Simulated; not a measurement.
Crystal: MgTi.

```
CELL_PARAMETERS angstrom
5.24821 -1.49480 0.00000
5.24821 1.49480 0.00000
-2.14464 0.00000 4.87494
ATOMIC_POSITIONS crystal
Ti 0.86735 0.86735 0.54304
Ti 0.13265 0.13265 0.45696
Mg 0.62343 0.62343 0.95286
Mg 0.37657 0.37657 0.04714
```

The cell comes from a database or a generator and needn't be the stable form of this composition.

* Program: an electronic-structure code
* Task: single point
* Functional: PBE
* Potentials or basis: built-in PAW
* Cutoff: 420 eV (not typed: the program's choice for these potentials)
* k mesh: 9 × 9 × 6
* Occupations: fermi-dirac, width 0.05 eV
* Spin: no spin polarisation

On this cell: pressure 0.5 GPa; largest force 0.082 eV/Å; band gap on the k mesh none (metal or under the smearing width).

The same run follows on a disturbed copy (atoms moved at random, drawn with an rms of 0.05 Å):

```xyz
4
Lattice="5.2482 -1.4948 0.0000 5.2482 1.4948 0.0000 -2.1446 0.0000 4.8749" Properties=species:S:1:pos:R:3 pbc="T T T"
Ti    7.9234   -0.0557    2.6951
Ti    0.4141    0.0612    2.2449
Mg    4.4647    0.0083    4.6274
Mg    3.9202    0.0188    0.2472
```

**Question.** What does the disturbed cell give?

**Answer.** The energy (extrapolated to zero smearing) moves by +14.6 meV/atom; pressure 0.8 GPa; largest force 0.664 eV/Å; band gap on the k mesh none (metal or under the smearing width).

Forces on the atoms (eV/Å):
```
Ti   0.093  0.373 -0.289
Ti  -0.003 -0.321 -0.001
Mg   0.540  0.037  0.099
Mg  -0.630 -0.088  0.191
```

Stress tensor (GPa, compression positive):
```
 1.17  0.46 -0.05
 0.46  0.49 -0.68
-0.05 -0.68  0.88
```

Timing: of two timed runs behind this (PBE single point; inputs of 4 atoms), the shorter took 4.9 s of wall time and the longer 15 s, on 2 threads of AMD EPYC 7R43 (Zen 3). Launch command: `dft run input.yaml --threads 2 --pin off --max-ram 5120MiB --backend cpu --events-out ev --progress --plain --runs-dir out`. The hosts were shared, and the program was a development build.
